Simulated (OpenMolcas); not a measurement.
# Pd⁵⁺ among point charges: CASSCF and CASPT2 levels and susceptibility, part 2 of 2

Aim: the splitting of the states of Pd⁵⁺ in the field of 2 point charges, its lowest levels with spin-orbit coupling and its magnetic susceptibility.

OpenMolcas 26.06; ANO-RCC-VDZP, DKH2, active space 5 electrons in 5 orbitals (4d), orbitals: per spin and parity. Surroundings: 2 point charges of -3 e arranged as a linear pair (D∞h), 2.33 Å from the ion.

**7. CASPT2: IPEA 0.25, imaginary shift 0.1 (closed shells correlated: 4s 4p)**

File a.inp:

```
>>> COPY JOB001 $Project.JobIph
&CASPT2
Multistate=1 1
Frozen=8 6
IPEA=0.25
Imaginary=0.1
MaxIter=60
WThr=0.0 0.3 0.05
PrWF=0.5
NoMix
>>> COPY JOB002 $Project.JobIph
&CASPT2
Multistate=24 1 2 3 4 5 6 7 8 9 10 11 12 13 14 15 16 17 18 19 20 21 22
23 24
NoMult
Frozen=8 6
IPEA=0.25
Imaginary=0.1
MaxIter=60
WThr=0.0 0.3 0.05
PrWF=0.5
NoMix
>>> COPY JOB003 $Project.JobIph
&CASPT2
Multistate=75 1 2 3 4 5 6 7 8 9 10 11 12 13 14 15 16 17 18 19 20 21 22
23 24 25 26 27 28 29 30 31 32 33 34 35 36 37 38 39 40 41 42 43 44 45 46
47 48 49 50 51 52 53 54 55 56 57 58 59 60 61 62 63 64 65 66 67 68 69 70
71 72 73 74 75
NoMult
Frozen=8 6
IPEA=0.25
Imaginary=0.1
MaxIter=60
WThr=0.0 0.3 0.05
PrWF=0.5
NoMix
```

On the command line:

```
> OMP_NUM_THREADS=1 MOLCAS_MEM=1689 MOLCAS_PROJECT=a pymolcas a.inp > a.log
```

Standard output:

```text
Orbital specifications:
      -----------------------

      Symmetry species                           1   2
                                                ag  au
      Frozen orbitals                            8   6
      Inactive orbitals                          1   3
      Active orbitals                            5   0
      Secondary orbitals                         7  13
      Deleted orbitals                           0   0
      Number of basis functions                 21  22
Type of calculation                        SS-CASPT2
      Fock operator                              state-specific
      IPEA shift                                 0.25
      Real shift                                 0.00
      Imaginary shift                            0.10
      The input orbitals will be transformed to quasi-canonical
Reference energy:       -5042.7413876805
      E2 (Non-variational):      -0.2161704119
      Shift correction:          -0.0000750004
      E2 (Variational):          -0.2162454123
      Total energy:           -5042.9576330928
      Residual norm:              0.0000000419
      Reference weight:           0.96234
      Contributions to the CASPT2 correlation energy
      Active & Virtual Only:         -0.0460452611
      One Inactive Excited:          -0.1110481563
      Two Inactive Excited:          -0.0590769945
::    CASPT2 Root  1     Total energy:  -5042.95763309
Orbital specifications:
      -----------------------

      Symmetry species                           1   2
                                                ag  au
      Frozen orbitals                            8   6
      Inactive orbitals                          1   3
      Active orbitals                            5   0
      Secondary orbitals                         7  13
      Deleted orbitals                           0   0
      Number of basis functions                 21  22
Type of calculation                        SS-CASPT2
      Fock operator                              state-specific
      IPEA shift                                 0.25
      Real shift                                 0.00
      Imaginary shift                            0.10
      The input orbitals will be transformed to quasi-canonical
Reference energy:       -5042.6142296412
      E2 (Non-variational):      -0.2249923136
      Shift correction:          -0.0000785187
      E2 (Variational):          -0.2250708323
      Total energy:           -5042.8393004734
      Residual norm:              0.0000006840
      Reference weight:           0.96092
      Contributions to the CASPT2 correlation energy
      Active & Virtual Only:         -0.0481845278
      One Inactive Excited:          -0.1159732415
      Two Inactive Excited:          -0.0608345442
Reference energy:       -5042.6142296412
      E2 (Non-variational):      -0.2249722438
      Shift correction:          -0.0000785024
      E2 (Variational):          -0.2250507462
      Total energy:           -5042.8392803874
      Residual norm:              0.0000006840
      Reference weight:           0.96093
      Contributions to the CASPT2 correlation energy
      Active & Virtual Only:         -0.0481846003
      One Inactive Excited:          -0.1159531040
      Two Inactive Excited:          -0.0608345395
::    CASPT2 Root  1     Total energy:  -5042.83930047
::    CASPT2 Root  2     Total energy:  -5042.83928039
::    CASPT2 Root  3     Total energy:  -5042.83339149
::    CASPT2 Root  4     Total energy:  -5042.83339151
::    CASPT2 Root  5     Total energy:  -5042.82462369
::    CASPT2 Root  6     Total energy:  -5042.82462369
::    CASPT2 Root  7     Total energy:  -5042.82435782
::    CASPT2 Root  8     Total energy:  -5042.82435782
::    CASPT2 Root  9     Total energy:  -5042.81763759
::    CASPT2 Root 10     Total energy:  -5042.81763759
::    CASPT2 Root 11     Total energy:  -5042.81460521
::    CASPT2 Root 12     Total energy:  -5042.80052983
::    CASPT2 Root 13     Total energy:  -5042.80052983
::    CASPT2 Root 14     Total energy:  -5042.79995659
::    CASPT2 Root 15     Total energy:  -5042.78959312
::    CASPT2 Root 16     Total energy:  -5042.76382623
::    CASPT2 Root 17     Total energy:  -5042.76382623
::    CASPT2 Root 18     Total energy:  -5042.72663820
::    CASPT2 Root 19     Total energy:  -5042.70901328
::    CASPT2 Root 20     Total energy:  -5042.70901328
::    CASPT2 Root 21     Total energy:  -5042.70769371
::    CASPT2 Root 22     Total energy:  -5042.70772199
::    CASPT2 Root 23     Total energy:  -5042.68254235
::    CASPT2 Root 24     Total energy:  -5042.68254214
Orbital specifications:
      -----------------------

      Symmetry species                           1   2
                                                ag  au
      Frozen orbitals                            8   6
      Inactive orbitals                          1   3
      Active orbitals                            5   0
      Secondary orbitals                         7  13
      Deleted orbitals                           0   0
      Number of basis functions                 21  22
Type of calculation                        SS-CASPT2
      Fock operator                              state-specific
      IPEA shift                                 0.25
      Real shift                                 0.00
      Imaginary shift                            0.10
      The input orbitals will be transformed to quasi-canonical
Reference energy:       -5042.5401751164
      E2 (Non-variational):      -0.2262265603
      Shift correction:          -0.0000793319
      E2 (Variational):          -0.2263058922
      Total energy:           -5042.7664810086
      Residual norm:              0.0000003700
      Reference weight:           0.96056
      Contributions to the CASPT2 correlation energy
      Active & Virtual Only:         -0.0446510696
      One Inactive Excited:          -0.1251115027
      Two Inactive Excited:          -0.0564639880
Reference energy:       -5042.5401751164
      E2 (Non-variational):      -0.2262272236
      Shift correction:          -0.0000793328
      E2 (Variational):          -0.2263065564
      Total energy:           -5042.7664816728
      Residual norm:              0.0000003700
      Reference weight:           0.96056
      Contributions to the CASPT2 correlation energy
      Active & Virtual Only:         -0.0446512048
      One Inactive Excited:          -0.1251119748
      Two Inactive Excited:          -0.0564640441
::    CASPT2 Root  1     Total energy:  -5042.76648101
::    CASPT2 Root  2     Total energy:  -5042.76648167
::    CASPT2 Root  3     Total energy:  -5042.76429424
::    CASPT2 Root  4     Total energy:  -5042.76457274
::    CASPT2 Root  5     Total energy:  -5042.76457274
::    CASPT2 Root  6     Total energy:  -5042.76075139
::    CASPT2 Root  7     Total energy:  -5042.76068519
::    CASPT2 Root  8     Total energy:  -5042.76047056
::    CASPT2 Root  9     Total energy:  -5042.76045943
::    CASPT2 Root 10     Total energy:  -5042.75778265
::    CASPT2 Root 11     Total energy:  -5042.75778267
::    CASPT2 Root 12     Total energy:  -5042.75210184
::    CASPT2 Root 13     Total energy:  -5042.75210184
::    CASPT2 Root 14     Total energy:  -5042.75501240
::    CASPT2 Root 15     Total energy:  -5042.75499389
::    CASPT2 Root 16     Total energy:  -5042.75630212
::    CASPT2 Root 17     Total energy:  -5042.75288250
::    CASPT2 Root 18     Total energy:  -5042.75288250
::    CASPT2 Root 19     Total energy:  -5042.74584780
::    CASPT2 Root 20     Total energy:  -5042.74578829
::    CASPT2 Root 21     Total energy:  -5042.74474884
::    CASPT2 Root 22     Total energy:  -5042.74474884
::    CASPT2 Root 23     Total energy:  -5042.74451345
::    CASPT2 Root 24     Total energy:  -5042.73813501
::    CASPT2 Root 25     Total energy:  -5042.73813551
::    CASPT2 Root 26     Total energy:  -5042.73689133
::    CASPT2 Root 27     Total energy:  -5042.73686828
::    CASPT2 Root 28     Total energy:  -5042.73667211
::    CASPT2 Root 29     Total energy:  -5042.73667976
::    CASPT2 Root 30     Total energy:  -5042.72991555
```

This run took 3.6 s in all on 1 thread of Intel Xeon 6975P-C (Granite Rapids), shared host.

SS-CASPT2: lowest energy less the reference's lowest, -0.2162 hartree; reference weights 0.954 to 0.962.

States without spin-orbit coupling:

```csv
state,degeneracy,E (cm-1),free-ion L (%)
6Sigma,1,0,S (100)
4Delta,2,25973,G (66)
4Phi,2,27268,G (87)
4Pi,2,29192,G (63)
4Pi,2,29251,P (42)
4Gamma,2,30725,G (100)
4Sigma,1,31391,G (100)
4Delta,2,34480,D (68)
4Sigma,1,34606,P (100)
4Sigma,1,36881,D (100)
2Gamma,2,41953,I (65)
2Pi,2,42372,I (87)
2Sigma,1,42433,I (89)
4Pi,2,42536,P (48)
2Delta,2,43218,I (93)
2Phi,2,43273,I (84)
2H,2,43862,I (88)
2Sigma,1,44187,F (74)
2Delta,2,44472,D (31)
2Pi,2,44938,F (56)
2I,2,45109,I (100)
2Phi,2,46488,F (80)
2Pi,2,46723,D (56)
2Sigma,1,46774,D (70)
```

With spin-orbit coupling:

| E (cm-1) | Degeneracy | 2S+1 | g |
| --- | --- | --- | --- |
| 0 | 2 | 6 | 0.00 0.00 9.97 |
| 24 | 2 | 6 | 0.00 0.00 5.98 |
| 35 | 2 | 6 | 2.00 5.99 5.99 |
| 24000 | 2 | 4 | 0.00 0.00 6.30 |
| 24390 | 2 | 4 | 0.00 0.00 9.76 |
| 25380 | 2 | 4 | 0.00 0.00 2.17 |
| 26650 | 2 | 4 | 0.00 0.00 11.92 |
| 27010 | 2 | 4 | 0.00 0.00 1.72 |
| 27180 | 2 | 4 | 0.00 0.00 8.18 |
| 27380 | 2 | 4 | 0.00 0.00 5.95 |
| 27720 | 2 | 4 | 0.00 0.00 5.70 |
| 28090 | 2 | 4 | 0.00 0.00 0.94 |
| 28510 | 2 | 4 | 0.00 0.00 3.18 |
| 28810 | 2 | 4 | 0.00 0.00 7.78 |
| 28920 | 2 | 4 | 0.00 0.00 3.77 |
| 29050 | 2 | 4 | 0.10 1.04 1.04 |
| 29620 | 2 | 4 | 1.44 1.44 2.36 |
| 30190 | 2 | 4 | 1.50 2.55 2.55 |
| 30570 | 2 | 4 | 0.00 0.00 2.27 |
| 30790 | 2 | 4 | 0.00 0.00 13.95 |
| 30990 | 2 | 4 | 0.00 0.00 6.11 |
| 31040 | 2 | 4 | 0.00 0.00 10.02 |
| 31280 | 2 | 4 | 1.91 2.96 2.96 |
| 31430 | 2 | 4 | 0.00 0.00 5.87 |

Powder χT (cm³ K/mol): 3.25 at 2 K, 3.47 at 5 K, 3.78 at 10 K, 4.11 at 20 K, 4.31 at 50 K, 4.34 at 100 K, 4.35 at 150 K, 4.35 at 200 K, 4.35 at 250 K, 4.35 at 300 K.

**8. The methods side by side**

A. CASSCF
B. SS-CASPT2, IPEA 0.25, imaginary shift 0.1 (closed shells correlated: 4s 4p)

```csv
method,ground state,first gap with spin-orbit (cm-1),χT at 300 K
A,6Sigma,25.9,4.36
B,6Sigma,23.7,4.35
```

**9. Results**

This closing draws on all 2 parts.

```
                 quantity                                                                        value
                   method  SS-CASPT2, IPEA 0.25, imaginary shift 0.1 (closed shells correlated: 4s 4p)
   spin-free ground state                                           6Sigma, 1-fold in its orbital part
             lowest level                                                 2-fold, g = 0.00, 0.00, 9.97
               next level                                                                    23.7 cm⁻¹
              χT at 300 K                                                               4.35 cm³ K/mol
effective moment at 300 K                                                                      5.90 μB
```

Cost by method:

```csv
method,time of its own steps,time with the reference
A. CASSCF,17 s,17 s
"B. SS-CASPT2, IPEA 0.25, imaginary shift 0.1, +4s 4p",3.6 s,21 s
```

Times are of one thread on a shared host.

What this shows: The spin-free ground state (6Sigma) comes to 100 % from free-ion S terms and keeps the highest spin of the shell. χT at 300 K is 4.35, against 4.39 cm³ K/mol for the spin alone, as a half-filled shell (L = 0) has no orbital moment. An active space of the d shell alone favours high spin; real ions in strong fields can be low spin. CASPT2 does not keep the components of a term degenerate, and the means are used. The field of point charges can differ much from that of real complexes. With metal d orbitals alone active, the gaps between spin states are rough; where two lie within a few thousand cm-1, their order is open. Point charges carry no covalency, so the field is a model and not that of real ligands.
